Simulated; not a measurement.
# C₂H₁₂BNSi₂: one molecule under many settings, part 2 of 2

Gaussian basis; the settings change from run to run.

### Step 8. SVWN5/6-31G*

Options: multiplicity 3, atoms shaken by 0.08 Å.

in.yaml reads:

```yaml
crystal:
  periodic: [false, false, false]
  atoms:
    - {symbol: B, position_ang: [0.114901, 1.011752, 1.622229]}
    - {symbol: N, position_ang: [0.132508, -0.197788, 0.955250]}
    - {symbol: Si, position_ang: [-0.489574, -1.817306, 1.889870]}
    - {symbol: Si, position_ang: [0.115516, -0.111922, -0.972773]}
    - {symbol: C, position_ang: [-1.212637, 0.852590, -1.795864]}
    - {symbol: C, position_ang: [1.682261, 0.445133, -1.318206]}
    - {symbol: H, position_ang: [-0.061536, 1.125471, 2.984379]}
    - {symbol: H, position_ang: [0.180715, 2.117702, 1.216045]}
    - {symbol: H, position_ang: [-1.638958, -2.469277, 1.286642]}
    - {symbol: H, position_ang: [-0.679742, -1.390079, 3.169944]}
    - {symbol: H, position_ang: [0.647657, -2.722852, 1.548400]}
    - {symbol: H, position_ang: [-0.366867, -1.615265, -1.183452]}
    - {symbol: H, position_ang: [-2.224202, 0.409954, -1.359776]}
    - {symbol: H, position_ang: [-1.207449, 0.956399, -2.616753]}
    - {symbol: H, position_ang: [-1.200223, 1.927715, -1.352800]}
    - {symbol: H, position_ang: [1.956344, 1.463289, -0.993276]}
    - {symbol: H, position_ang: [1.994511, 0.339449, -2.430523]}
    - {symbol: H, position_ang: [2.591639, -0.244143, -0.840033]}
basis:
  gaussian: {orbitals: "6-31G*"}
magnetization: {spin_polarized: true, initial_magnetization: 2}
hamiltonian: {xc: {name: SVWN5}}
output: {forces: true}
```

On the command line:

```
$ dft run in.yaml --threads 4 --pin off --events-out ev --progress --plain --max-ram 11315MiB
```

Output, cut to the lines that bear on the results:

```text
Functional definition: SVWN5
  name "SVWN5"
  cite "Dirac, Proc. Camb. Phil. Soc. 26, 376 (1930) doi:10.1017/S0305004100016108"
  cite "Slater, Phys. Rev. 81, 385 (1951) doi:10.1103/PhysRev.81.385"
  cite "Vosko, Wilk & Nusair, Can. J. Phys. 58, 1200 (1980) doi:10.1139/p80-159"
[...]
1603 factors; their error is unknown
[...]
mean field -20077.82093428 eV, -737.8463100990 hartree, gradient 1.6e-5 eV, S^2 2.002017; 8 other end points of the search recorded, 0 dependent functions left out
[...]
reference -20077.82097385 eV, -737.8463115532 hartree; 33, 31 occupied and 89, 91 virtual orbitals, 1603 factors
Total energy: -20077.82097385 eV, -737.8463115532 hartree
Atom 0 at     0.114901     1.011752     1.622229 Å, force     0.221805    -0.432960     1.969455 eV/Å
Atom 1 at     0.132508    -0.197788     0.955250 Å, force    -0.619669    -1.023367    -0.948843 eV/Å
[...]
Atom 8 at    -1.638958    -2.469277     1.286642 Å, force    -0.864106    -0.411909    -0.124075 eV/Å
Atom 9 at    -0.679742    -1.390079     3.169944 Å, force    -0.264592     0.820758     2.962217 eV/Å
Atom 10 at     0.647657    -2.722852     1.548400 Å, force     0.366196     0.029486     0.180495 eV/Å
Atom 11 at    -0.366867    -1.615265    -1.183452 Å, force     0.790256     0.911464     0.054888 eV/Å
Atom 12 at    -2.224202     0.409954    -1.359776 Å, force     1.652721     0.732760    -1.141157 eV/Å
Atom 13 at    -1.207449     0.956399    -2.616753 Å, force     0.107413     2.057341   -21.157941 eV/Å
Atom 14 at    -1.200223     1.927715    -1.352800 Å, force    -0.000956    -1.243974    -0.413574 eV/Å
Atom 15 at     1.956344     1.463289    -0.993276 Å, force    -0.257180     0.090089    -0.066611 eV/Å
Atom 16 at     1.994511     0.339449    -2.430523 Å, force    -0.679412     0.412112     1.134128 eV/Å
Atom 17 at     2.591639    -0.244143    -0.840033 Å, force    -2.297621     1.426193    -0.704652 eV/Å
Dipole moment:     0.098364     0.266155    -0.317427 e Å
```

Run time: 6.5 s. Hardware: 4 threads of Arm Neoverse V1, shared host; peak memory 0.37 GiB.

Largest force 23.206 eV/Å, dipole 2.05 D, ⟨S²⟩ 2.002.

### Step 9. BLYP/6-31G*

Set apart from the defaults: coordinates scaled by 1.12.

in.yaml reads:

```yaml
crystal:
  periodic: [false, false, false]
  atoms:
    - {symbol: B, position_ang: [0.002509, 1.164012, 1.843209]}
    - {symbol: N, position_ang: [-0.144108, -0.201468, 1.073730]}
    - {symbol: Si, position_ang: [-0.514284, -1.883607, 2.004627]}
    - {symbol: Si, position_ang: [0.052191, -0.215777, -0.896144]}
    - {symbol: C, position_ang: [-1.425100, 0.962077, -1.779027]}
    - {symbol: C, position_ang: [1.970432, 0.398936, -1.436187]}
    - {symbol: H, position_ang: [-0.123626, 1.215313, 3.179391]}
    - {symbol: H, position_ang: [0.257313, 2.291537, 1.150563]}
    - {symbol: H, position_ang: [-1.939880, -2.542659, 1.450515]}
    - {symbol: H, position_ang: [-0.625162, -1.585579, 3.633992]}
    - {symbol: H, position_ang: [0.703928, -2.980410, 1.710253]}
    - {symbol: H, position_ang: [-0.168342, -1.813676, -1.336887]}
    - {symbol: H, position_ang: [-2.540513, 0.571612, -1.462378]}
    - {symbol: H, position_ang: [-1.339850, 0.921004, -2.999735]}
    - {symbol: H, position_ang: [-1.315378, 2.129674, -1.428885]}
    - {symbol: H, position_ang: [2.173868, 1.550890, -1.076283]}
    - {symbol: H, position_ang: [2.115638, 0.348260, -2.650878]}
    - {symbol: H, position_ang: [2.818364, -0.317370, -0.921636]}
basis:
  gaussian: {orbitals: "6-31G*"}
hamiltonian: {xc: {name: BLYP}}
output: {forces: true}
```

Same command.

Output, cut to the lines that bear on the results:

```text
Functional definition: BLYP
  name "BLYP"
  cite "Becke, Phys. Rev. A 38, 3098 (1988) doi:10.1103/PhysRevA.38.3098"
  cite "Lee, Yang & Parr, Phys. Rev. B 37, 785 (1988) doi:10.1103/PhysRevB.37.785"
[...]
1603 factors; their error is unknown
[...]
mean field -20185.71592073 eV, -741.8113777170 hartree, gradient 1.8e-5 eV, S^2 0.000000; 0 other end points of the search recorded, 0 dependent functions left out
[...]
reference -20185.71635670 eV, -741.8113937389 hartree; 32, 32 occupied and 90, 90 virtual orbitals, 1603 factors
Total energy: -20185.71635670 eV, -741.8113937389 hartree
Atom 0 at     0.002509     1.164012     1.843209 Å, force    -0.153741    -1.372603    -0.710063 eV/Å
Atom 1 at    -0.144108    -0.201468     1.073730 Å, force     0.137776     1.271455     0.704538 eV/Å
Atom 2 at    -0.514284    -1.883607     2.004627 Å, force     0.112450     0.516482    -0.277942 eV/Å
[...]
Atom 8 at    -1.939880    -2.542659     1.450515 Å, force     1.729085     0.803809     0.681110 eV/Å
Atom 9 at    -0.625162    -1.585579     3.633992 Å, force     0.143133    -0.338844    -2.025719 eV/Å
Atom 10 at     0.703928    -2.980410     1.710253 Å, force    -1.477778     1.335200     0.366214 eV/Å
Atom 11 at    -0.168342    -1.813676    -1.336887 Å, force     0.262725     1.911685     0.538628 eV/Å
Atom 12 at    -2.540513     0.571612    -1.462378 Å, force     2.572359     0.877498    -0.707621 eV/Å
Atom 13 at    -1.339850     0.921004    -2.999735 Å, force    -0.166577     0.072242     2.772699 eV/Å
Atom 14 at    -1.315378     2.129674    -1.428885 Å, force    -0.247895    -2.690359    -0.795272 eV/Å
Atom 15 at     2.173868     1.550890    -1.076283 Å, force    -0.475486    -2.652242    -0.818823 eV/Å
Atom 16 at     2.115638     0.348260    -2.650878 Å, force    -0.361419     0.103880     2.753253 eV/Å
Atom 17 at     2.818364    -0.317370    -0.921636 Å, force    -1.967098     1.630909    -1.165118 eV/Å
Dipole moment:     0.019409    -0.060456    -0.288242 e Å
```

It took 1.9 s on 4 threads of Arm Neoverse V1, shared host.

Largest force 2.816 eV/Å, dipole 1.42 D.

### Step 10. wB97/6-31++G**

Options: high accuracy.

in.yaml reads:

```yaml
crystal:
  periodic: [false, false, false]
  atoms:
    - {symbol: B, position_ang: [0.002240, 1.039297, 1.645722]}
    - {symbol: N, position_ang: [-0.128667, -0.179882, 0.958687]}
    - {symbol: Si, position_ang: [-0.459182, -1.681792, 1.789845]}
    - {symbol: Si, position_ang: [0.046599, -0.192658, -0.800129]}
    - {symbol: C, position_ang: [-1.272411, 0.858997, -1.588417]}
    - {symbol: C, position_ang: [1.759314, 0.356193, -1.282310]}
    - {symbol: H, position_ang: [-0.110380, 1.085101, 2.838742]}
    - {symbol: H, position_ang: [0.229744, 2.046015, 1.027289]}
    - {symbol: H, position_ang: [-1.732036, -2.270231, 1.295103]}
    - {symbol: H, position_ang: [-0.558180, -1.415696, 3.244636]}
    - {symbol: H, position_ang: [0.628507, -2.661080, 1.527011]}
    - {symbol: H, position_ang: [-0.150305, -1.619353, -1.193649]}
    - {symbol: H, position_ang: [-2.268315, 0.510368, -1.305694]}
    - {symbol: H, position_ang: [-1.196295, 0.822325, -2.678335]}
    - {symbol: H, position_ang: [-1.174445, 1.901494, -1.275790]}
    - {symbol: H, position_ang: [1.940954, 1.384723, -0.960967]}
    - {symbol: H, position_ang: [1.888962, 0.310946, -2.366855]}
    - {symbol: H, position_ang: [2.516397, -0.283366, -0.822889]}
basis:
  gaussian: {orbitals: "6-31++G**"}
hamiltonian: {xc: {name: wB97}}
accuracy: high
output: {forces: true}
```

Same command.

Output, cut to the lines that bear on the results:

```text
Functional definition: wB97
  name "wB97"
  cite "Chai & Head-Gordon, J. Chem. Phys. 128, 084106 (2008) doi:10.1063/1.2834918"
  cite "Becke, J. Chem. Phys. 107, 8554 (1997) doi:10.1063/1.475007"
[...]
  # The coefficients of nought are those of the uniform gas.
[...]
      + integral(e_c_pw_opposite_spin*poly(b97_u_opposite, 1, cos1, cos2, cos3, cos4))
4280 factors; integrals over basis functions are off by at most 9.3e-9 eV
1094 factors; integrals over basis functions are off by at most 5.5e-9 eV
[...]
mean field -20191.86972416 eV, -742.0375258222 hartree, gradient 1.5e-8 eV, S^2 0.000000; 0 other end points of the search recorded, 0 dependent functions left out
[...]
reference -20191.86972129 eV, -742.0375257165 hartree; 32, 32 occupied and 162, 162 virtual orbitals, 4280 factors
Total energy: -20191.86972129 eV, -742.0375257165 hartree
[...]
Atom 8 at    -1.732036    -2.270231     1.295103 Å, force    -0.011215    -0.011243    -0.004655 eV/Å
Atom 9 at    -0.558180    -1.415696     3.244636 Å, force    -0.001195     0.001803     0.015669 eV/Å
Atom 10 at     0.628507    -2.661080     1.527011 Å, force     0.008102    -0.014118    -0.002429 eV/Å
Atom 11 at    -0.150305    -1.619353    -1.193649 Å, force    -0.003542    -0.033114    -0.019420 eV/Å
Atom 12 at    -2.268315     0.510368    -1.305694 Å, force    -0.125653    -0.027568     0.029125 eV/Å
Atom 13 at    -1.196295     0.822325    -2.678335 Å, force    -0.008953     0.013880    -0.132968 eV/Å
Atom 14 at    -1.174445     1.901494    -1.275790 Å, force    -0.001624     0.141028     0.030328 eV/Å
Atom 15 at     1.940954     1.384723    -0.960967 Å, force     0.040625     0.134213     0.034910 eV/Å
Atom 16 at     1.888962     0.310946    -2.366855 Å, force     0.038820     0.006128    -0.127697 eV/Å
Atom 17 at     2.516397    -0.283366    -0.822889 Å, force     0.102297    -0.065451     0.052309 eV/Å
Dipole moment:     0.021657    -0.016273    -0.238927 e Å
```

Run time: 41 s. Hardware: 4 threads of Arm Neoverse V1, shared host; peak memory 1.8 GiB.

Largest force 0.396 eV/Å, dipole 1.15 D.

### Step 11. All runs side by side

```
                 level  charge  multiplicity               geometry  functions  energy (eV)   time
rPW86-PBE/x2c-TZVPPall       0             1                 scaled        376   -20257.324   29 s
       CAM-B3LYP/6-31G       0             1                relaxed         86   -20187.275  2.5 s
         B3LYP/cc-pVDZ       0             1                relaxed        152   -20225.809  3.5 s
          BHLYP/6-31G*       0             1                 shaken        122   -20166.549  2.8 s
    r2SCANh/def2-TZVPD       0             1  relaxed, point charge        342   -20191.961   29 s
        wB97X-V/STO-3G       0             1                 scaled         50   -19953.803  5.5 s
          SVWN5/6-31G*       0             3                 shaken        122   -20077.821  6.5 s
           BLYP/6-31G*       0             1                 scaled        122   -20185.716  1.9 s
        wB97/6-31++G**       0             1                relaxed        194   -20191.870   41 s
```

### Step 12. Results

This closing draws on all 2 parts.

| quantity | value |
| --- | --- |
| runs | 9 |
| quickest | BLYP/6-31G*, 1.9 s |
| slowest | wB97/6-31++G**, 41 s |
| spread of total energies, same state and geometry | 38.5 eV |
| dipole, same state and geometry | 1.15 to 1.30 D |

In words: wB97/6-31++G** took 22 times as long as BLYP/6-31G*. The jobs differ in tasks and options as well as level. Some of these runs are scalar-relativistic and others not, which shifts the totals of all-electron atoms past neon by several eV an atom and more; core potentials, where a basis has them, take the core out of the total altogether. At the PBE0-D4/def2-TZVP geometry and in the same state, the sound runs without point charges leave forces up to 1.10 eV/Å (CAM-B3LYP/6-31G), against 87.3 eV/Å where the atoms were moved. At that geometry and state the dipole changes by 13 % between the lowest and highest value.
